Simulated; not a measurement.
**MoRu: the effect of functional**

Crystal: MoRu.

```xyz
2
Lattice="2.8319 0.0000 0.0000 -1.4159 2.4525 0.0000 0.0000 0.0000 4.5513" Properties=species:S:1:pos:R:3 pbc="T T T"
Ru    0.0000    1.6350    2.2756
Mo    1.4159    0.8175    0.0000
```

The cell comes from a database or a generator and needn't be the stable form of this composition.

The cell isn't the ideal one: volume scaled by 1.06.

Alike in all runs:

| Property | Result |
| --- | --- |
| Program | unnamed code |
| Task | single point |
| Potentials or basis | all-electron LAPW, scalar-relativistic |
| Cutoff | 243 eV (chosen from the basis error) |
| Basis error allowed | 0.001 eV/atom |
| k mesh | 11 × 11 × 6 |
| Occupations | fermi-dirac, width 0.05 eV |
| Spin | no spin polarisation |

```csv
functional,pressure (GPa)
LDA,?
PBEsol,-24.0
r2SCAN,-20.4
```

Q: What does the run with functional LDA give?

A: Pressure -28.6 GPa.

Timing: 3 timed runs behind this (inputs of 2 atoms) took 37 to 39 s of wall time each, on one thread of Intel Xeon Platinum 8259CL (Skylake/Cascade Lake). The hosts were shared with other jobs. The program was a development build.
